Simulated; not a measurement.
# CO on a InP(100) slab cut from the Fm-3m phase: a probe moved over the surface at fixed height, part 2 of 2

A grid of calculations on CO on a InP(100) slab cut from the Fm-3m phase (4 atoms of substrate and one adsorbate in a 1 × 1 cell), to see where the energy is lowest and how it rises around there.

DFT PBE+D3(BJ), scalar-relativistic, plane waves, PAW.

## (7) The run at (3/8, 4/8) of the map's two axes

input.yaml reads:

```yaml
crystal:
  lattice:
    - [3.8669154101, 0.0, 0.0]
    - [0.0, 3.8669154101, 0.0]
    - [0.0, 0.0, 21.7505333576]
  atoms:
    - { symbol: In, position: [0.5, 0.5, 0.1839035363] }
    - { symbol: P, position: [0.0, 0.0, 0.1839035363] }
    - { symbol: In, position: [0.0, 0.0, 0.3045632689] }
    - { symbol: P, position: [0.5, 0.5, 0.3126605332] }
    - { symbol: O, position: [0.875, 1.0, 0.4735761275] }
    - { symbol: C, position: [0.875, 1.0, 0.5264483941] }
basis:
  ecutwfc: 420
kpoints:
  mp_grid: { grid: [7, 7, 1] }
hamiltonian:
  xc: pbe
  pseudopotentials: { kind: paw, paw: { folder: soft_1 } }
  dispersion: d3bj
scf:
  occupations: { method: gaussian, width: 0.1 }
output:
  forces: true
  eigenvalues: true
  write_density: true
  write_potential: true
  elf: true
  volumetric_format: npy
efield:
  axis: 3
  dipole_correction: true
  ramp_width: 0.04
```

On the command line:

```bash
> dft run input.yaml --threads 1 --pin off --max-ram 3072MiB --backend cpu --events-out ev --progress --plain --runs-dir out
```

Standard output, cut to the lines that bear on the results:

```text
[...]
WARN: The output density's exchange-correlation potential varies sharply where the density is thin. Do not read a vacuum level from v_tot or v_xc, or from such a field of the output density. On a cell that repeats whose density bears no net charge and no dipole along the vacuum's axis use [...]
SCF converged after 12 iterations
Free energy (F): -13524.079138 eV
[...]
E sigma→0 (E₀):  -13524.067158 eV
Entropy (-TS):   -0.023960 eV (-3.993 meV/atom)
Fermi energy:    -0.489685 eV
Dipole field:    D = -0.025604 V/Å  (p = -0.046020 e·Å, saw-weighted, corrected)
Work function:   Φ+ = 5.0920 eV   Φ− = 4.5351 eV
Levels:          The Fermi level and band energies are counted from a zero that moves with the ramp; work functions are not
[...]
--- Forces (eV/Å), atoms counted from 1 ---
  atom   1  In    -0.00102043     0.00000000     0.57281792
  atom   2  P     -0.00002645     0.00000000    -0.52912177
  atom   3  In     0.00225498     0.00000000     0.00661442
  atom   4  P     -0.00402222     0.00000000    -0.01953999
  atom   5  O      0.00484628     0.00000000     1.50576425
  atom   6  C     -0.00199414     0.00000000    -1.53656125
[...]
--- Band table (eV; the first three rows and the last of 16) ---
[...]
```

It took 46 s on 1 thread of Arm Neoverse N1, shared host; peak memory 0.47 GiB.

From the log: work function 5.09 eV (top face), 4.54 eV (bottom face); dipole along +c -0.046 e·Å per cell.

## (8) Point (1/8, 1/8) of the map's two axes

input.yaml, as its differences from that of step 7:

```diff
@@ -10,4 +10,4 @@
     - { symbol: P, position: [0.5, 0.5, 0.3126605332] }
-    - { symbol: O, position: [0.875, 1.0, 0.4735761275] }
-    - { symbol: C, position: [0.875, 1.0, 0.5264483941] }
+    - { symbol: O, position: [0.625, 0.625, 0.4735761275] }
+    - { symbol: C, position: [0.625, 0.625, 0.5264483941] }
 basis:
@@ -25,6 +25,2 @@
   eigenvalues: true
-  write_density: true
-  write_potential: true
-  elf: true
-  volumetric_format: npy
 efield:
```

On the command line:

```bash
> dft run input.yaml --threads 1 --pin off --max-ram 3072MiB --backend cpu --events-out ev --progress --plain --runs-dir out
```

Standard output, cut to the lines that bear on the results:

```text
Warning: RAYON_NUM_THREADS=1 ignored (pool sized by the plan → 1); use --threads N
[...]
[... 6 set-up lines as earlier in the session ...]
[...]
Crystal: 6 atoms, lattice volume = 325.236 Å³
Basis set: ecut = 420 eV, 6433 PW (Γ), exchange–correlation on 54×54×300 points (8 copies of the dense FFT grid, shifted against one another)
Bands: 29, of which v1, the nominal top of the filled ones, is band 23 counted from 1 (22 counted from 0)
[... 2 set-up lines as earlier in the session ...]
[...]
SCF converged after 12 iterations
Free energy (F): -13524.058795 eV
[...]
E sigma→0 (E₀):  -13524.046763 eV
Entropy (-TS):   -0.024065 eV (-4.011 meV/atom)
Fermi energy:    -0.494516 eV
Dipole field:    D = -0.027516 V/Å  (p = -0.049456 e·Å, saw-weighted, corrected)
Work function:   Φ+ = 5.1251 eV   Φ− = 4.5266 eV
Levels:          The Fermi level and band energies are counted from a zero that moves with the ramp; work functions are not
[...]
--- Forces (eV/Å), atoms counted from 1 ---
  atom   1  In    -0.00043574    -0.00043574     0.57725920
  atom   2  P     -0.00187190    -0.00187190    -0.52080510
  atom   3  In     0.00001819     0.00001819     0.01435648
  atom   4  P     -0.00941361    -0.00941361    -0.08992238
  atom   5  O      0.01690463     0.01690463     1.54483446
  atom   6  C     -0.00523294    -0.00523294    -1.52571928
[...]
--- Band table (eV; the first three rows and the last of 16) ---
[...]
```

Wall time 34 s (1 thread of Arm Neoverse N1, shared host); peak memory 0.47 GiB.

From the log: work function 5.13 eV (top face), 4.53 eV (bottom face); dipole along +c -0.049 e·Å per cell.

## (9) Changed: ecutwfc 51.4 Ry, chi_scale 0.1

input.yaml, as its differences from that of step 8:

```diff
@@ -13,3 +13,3 @@
 basis:
-  ecutwfc: 420
+  ecutwfc: "51.4 Ry"
 kpoints:
@@ -22,2 +22,3 @@
   occupations: { method: gaussian, width: 0.1 }
+  initial_density: { chi_scale: 0.1 }
 output:
```

On the command line:

```bash
> dft run input.yaml --threads 1 --pin off --max-ram 3072MiB --backend cpu --events-out ev --progress --plain --runs-dir out
```

Standard output, cut to the lines that bear on the results:

```text
Warning: RAYON_NUM_THREADS=1 ignored (pool sized by the plan → 1); use --threads N
[...]
[... 6 set-up lines as earlier in the session ...]
[...]
Crystal: 6 atoms, lattice volume = 325.236 Å³
Basis set: ecut = 699.3326265218916 eV, 13705 PW (Γ), exchange–correlation on 72×72×384 points (8 copies of the dense FFT grid, shifted against one another)
Bands: 29, of which v1, the nominal top of the filled ones, is band 23 counted from 1 (22 counted from 0)
[... 2 set-up lines as earlier in the session ...]
[...]
SCF converged after 11 iterations
Free energy (F): -13524.068771 eV
[...]
E sigma→0 (E₀):  -13524.056739 eV
Entropy (-TS):   -0.024065 eV (-4.011 meV/atom)
Fermi energy:    -0.494684 eV
Dipole field:    D = -0.027575 V/Å  (p = -0.049563 e·Å, saw-weighted, corrected)
Work function:   Φ+ = 5.1258 eV   Φ− = 4.5260 eV
Levels:          The Fermi level and band energies are counted from a zero that moves with the ramp; work functions are not
[...]
--- Forces (eV/Å), atoms counted from 1 ---
  atom   1  In    -0.00043560    -0.00043560     0.57748976
  atom   2  P     -0.00187273    -0.00187273    -0.52058236
  atom   3  In     0.00001728     0.00001728     0.01425701
  atom   4  P     -0.00942394    -0.00942394    -0.09018071
  atom   5  O      0.01691948     0.01691948     1.56933365
  atom   6  C     -0.00520006    -0.00520006    -1.55007633
[...]
--- Band table (eV; the first three rows and the last of 16) ---
[...]
```

Run time: 69 s. Hardware: 1 thread of Arm Neoverse N1, shared host; peak memory 0.71 GiB.

| run | ending | energy change | gap (eV) | force (eV/Å) | cycles | time |
| --- | --- | --- | --- | --- | --- | --- |
| step 8 | converged | 0 | 0.00 | 1.55 | 12 | 34 s |
| variant | converged | -1.7 meV/atom | 0.00 | 1.57 | 11 | 69 s |

Changing the cutoff and start moves the energy by -1.7 meV/atom, and the largest force goes from 1.55 to 1.57 eV/Å. More plane waves (699.333 against 420 eV) lower the energy, so the reference carries about that much basis error. Cost: 11 SCF cycles against 12, 69 s against 34 s.

## (10) Point (1/8, 3/8) of the map's two axes

input.yaml, as its differences from that of step 8:

```diff
@@ -10,4 +10,4 @@
     - { symbol: P, position: [0.5, 0.5, 0.3126605332] }
-    - { symbol: O, position: [0.625, 0.625, 0.4735761275] }
-    - { symbol: C, position: [0.625, 0.625, 0.5264483941] }
+    - { symbol: O, position: [0.625, 0.875, 0.4735761275] }
+    - { symbol: C, position: [0.625, 0.875, 0.5264483941] }
 basis:
```

On the command line:

```bash
> dft run input.yaml --threads 1 --pin off --max-ram 3072MiB --backend cpu --events-out ev --progress --plain --runs-dir out
```

Standard output, cut to the lines that bear on the results:

```text
[...]
SCF converged after 12 iterations
Free energy (F): -13524.072868 eV
[...]
E sigma→0 (E₀):  -13524.060808 eV
Entropy (-TS):   -0.024121 eV (-4.020 meV/atom)
Fermi energy:    -0.512318 eV
Dipole field:    D = -0.028580 V/Å  (p = -0.051368 e·Å, saw-weighted, corrected)
Work function:   Φ+ = 5.1533 eV   Φ− = 4.5317 eV
Levels:          The Fermi level and band energies are counted from a zero that moves with the ramp; work functions are not
[...]
--- Forces (eV/Å), atoms counted from 1 ---
  atom   1  In    -0.00092557    -0.00044206     0.57455988
  atom   2  P     -0.00028106    -0.00180377    -0.52568921
  atom   3  In     0.00165448     0.00015400     0.01657088
  atom   4  P     -0.00466227    -0.00906365    -0.04542797
  atom   5  O      0.00669311     0.01607338     1.50746762
  atom   6  C     -0.00251013    -0.00487337    -1.52747314
[...]
--- Band table (eV; the first three rows and the last of 25) ---
[...]
```

Wall time 52 s (1 thread of Arm Neoverse N1, shared host); peak memory 0.51 GiB.

From the log: work function 5.15 eV (top face), 4.53 eV (bottom face); dipole along +c -0.051 e·Å per cell.

## (11) The run at (3/8, 3/8) of the map's two axes

input.yaml, as its differences from that of step 10:

```diff
@@ -10,4 +10,4 @@
     - { symbol: P, position: [0.5, 0.5, 0.3126605332] }
-    - { symbol: O, position: [0.625, 0.875, 0.4735761275] }
-    - { symbol: C, position: [0.625, 0.875, 0.5264483941] }
+    - { symbol: O, position: [0.875, 0.875, 0.4735761275] }
+    - { symbol: C, position: [0.875, 0.875, 0.5264483941] }
 basis:
@@ -25,2 +25,6 @@
   eigenvalues: true
+  write_density: true
+  write_potential: true
+  elf: true
+  volumetric_format: npy
 efield:
```

On the command line:

```bash
> dft run input.yaml --threads 1 --pin off --max-ram 3072MiB --backend cpu --events-out ev --progress --plain --runs-dir out
```

Standard output, cut to the lines that bear on the results:

```text
Warning: RAYON_NUM_THREADS=1 ignored (pool sized by the plan → 1); use --threads N
[...]
[... 6 set-up lines as earlier in the session ...]
[...]
Crystal: 6 atoms, lattice volume = 325.236 Å³
Basis set: ecut = 420 eV, 6433 PW (Γ), exchange–correlation on 54×54×300 points (8 copies of the dense FFT grid, shifted against one another)
Bands: 29, of which v1, the nominal top of the filled ones, is band 23 counted from 1 (22 counted from 0)
[... 2 set-up lines as earlier in the session ...]
k-points: 16 of 49 (time reversal used)
[...]
WARN: The output density's exchange-correlation potential varies sharply where the density is thin. Do not read a vacuum level from v_tot or v_xc, or from such a field of the output density. On a cell that repeats whose density bears no net charge and no dipole along the vacuum's axis use [...]
SCF converged after 12 iterations
Free energy (F): -13524.078062 eV
[...]
E sigma→0 (E₀):  -13524.066066 eV
Entropy (-TS):   -0.023992 eV (-3.999 meV/atom)
Fermi energy:    -0.493866 eV
Dipole field:    D = -0.026148 V/Å  (p = -0.046998 e·Å, saw-weighted, corrected)
Work function:   Φ+ = 5.1033 eV   Φ− = 4.5345 eV
Levels:          The Fermi level and band energies are counted from a zero that moves with the ramp; work functions are not
[...]
--- Forces (eV/Å), atoms counted from 1 ---
  atom   1  In    -0.00092647    -0.00092647     0.57307160
  atom   2  P     -0.00032441    -0.00032441    -0.52857492
  atom   3  In     0.00191742     0.00191742     0.00838769
  atom   4  P     -0.00489250    -0.00489250    -0.02394902
  atom   5  O      0.00674541     0.00674541     1.50589889
  atom   6  C     -0.00248104    -0.00248104    -1.53483697
[...]
--- Band table (eV; the first three rows and the last of 16) ---
[...]
```

Wall time 45 s (1 thread of Arm Neoverse N1, shared host); peak memory 0.47 GiB.

From the log: work function 5.10 eV (top face), 4.53 eV (bottom face); dipole along +c -0.047 e·Å per cell.

## (12) The map

15 points were computed, 49 more follow by symmetry. Energies in meV, from the lowest computed point:

| position of O5 along the second surface vector, from above P4 ↓, position of O5 along the first surface vector, from above P4 → | 0/8 | 1/8 | 2/8 | 3/8 | 4/8 | 5/8 | 6/8 | 7/8 |
| --- | --- | --- | --- | --- | --- | --- | --- | --- |
| 7/8 | 24.1 | 21.1 | 13.9 | 7.0 | 4.2 | 7.0 | 13.9 | 21.1 |
| 6/8 | 15.9 | 13.9 | 9.1 | 4.4 | 2.4 | 4.4 | 9.1 | 13.9 |
| 5/8 | 8.1 | 7.0 | 4.4 | 1.8 | 0.7 | 1.8 | 4.4 | 7.0 |
| 4/8 | 4.9 | 4.2 | 2.4 | 0.7 | 0.0 | 0.7 | 2.4 | 4.2 |
| 3/8 | 8.1 | 7.0 | 4.4 | 1.8 | 0.7 | 1.8 | 4.4 | 7.0 |
| 2/8 | 15.9 | 13.9 | 9.1 | 4.4 | 2.4 | 4.4 | 9.1 | 13.9 |
| 1/8 | 24.1 | 21.1 | 13.9 | 7.0 | 4.2 | 7.0 | 13.9 | 21.1 |
| 0/8 | 27.5 | 24.1 | 15.9 | 8.1 | 4.9 | 8.1 | 15.9 | 24.1 |

Energy (meV) at eleven even steps along the easiest path on the interpolated surface, from (4/8, 4/8) of the map's two axes: 0.0, 0.4, 1.6, 3.1, 4.3, 4.9, 4.4, 3.3, 1.8, 0.6, 0.0.

## (13) Outcome

The summary covers parts 1 to 2.

| quantity | value |
| --- | --- |
| lowest point | the top site over a surface In atom, (4/8, 4/8) of the map's two axes |
| highest computed point | (0/8, 0/8) of the map's two axes, 27.5 meV above the lowest |
| time for all points | 10 min on 1 thread, shared host |
| step 9, run with ecutwfc 51.4 Ry, chi_scale 0.1 (against step 8) | -1.7 meV/atom; the largest force goes from 1.55 to 1.57 eV/Å |

In words: The lowest computed point is at the top site over a surface In atom, (4/8, 4/8) of the map's two axes. The grid shows no other well, apart from its symmetry copies. The highest computed point, the top site over a surface P atom, (0/8, 0/8) of the map's two axes, lies 27.5 meV above the lowest. On the interpolated surface the easiest way out of the lowest well to its copy in the next cell or period passes a barrier of about 4.9 meV. The host is rigid and the atom is kept to this plane, so wells and barriers of the map are not those of diffusion. The final runs have no spin polarisation, so no magnetic state was tried and one may lie lower.
